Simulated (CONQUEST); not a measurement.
BiTe:

```
Bi Te
1.0
     4.57498    0.00000    0.00000
     0.00000    4.57498    0.00000
     0.00000    0.00000    6.47000
Bi Te
2 2
Direct
  0.00000 0.00000 0.00000
  0.50000 0.50000 0.50000
  0.00000 0.00000 0.50000
  0.50000 0.50000 0.00000
```

* Program: CONQUEST 1.3
* Task: single point
* Functional: PBE
* Potentials or basis: PseudoDojo NC PBE, DZP, grid cutoff 120 Ha
* k mesh: 6 × 6 × 4
* Occupations: fermi-dirac, width 0.05 eV
* Spin: no spin polarisation

On this cell: pressure 1.4 GPa; largest force zero by symmetry; band gap on the k mesh none (metal or under the smearing width).

The same run follows on a disturbed copy (atoms moved at random, drawn with an rms of 0.05 Å):

```
Bi Te
1.0
     4.57498    0.00000    0.00000
     0.00000    4.57498    0.00000
     0.00000    0.00000    6.47000
Bi Te
2 2
Direct
  0.01089 0.99587 0.98707
  0.51089 0.49587 0.48707
  0.49637 0.50193 0.99418
  0.99637 0.00193 0.49418
```

What changes?

The energy (extrapolated to zero smearing) moves by +6.1 meV/atom; pressure 1.4 GPa; largest force 0.280 eV/Å; band gap on the k mesh none (metal or under the smearing width).

Forces in eV/Å, atoms in the order of the input:
```
Bi  -0.220  0.093  0.146
Bi  -0.220  0.093  0.146
Te   0.217 -0.090 -0.134
Te   0.217 -0.090 -0.134
```

The forces don't sum to zero, so they hold noise of the program's grid.

Caveats: the box holds several primitive cells, so bands are folded and the points are those of the box's own zone; spin-orbit coupling is left out, which moves the levels of the heavy elements; the basis of atomic orbitals isn't converged, which shifts pressures, moduli and gaps; the run breaks the cell's symmetry a little (some runs).

Cost: of two timed runs behind this (PBE single point), the shorter took 68 s of wall time and the longer 72 s, on one thread of Intel Xeon Platinum 8375C (Ice Lake). Launch command: `Conquest`. The hosts were shared with other jobs, which can slow a run.
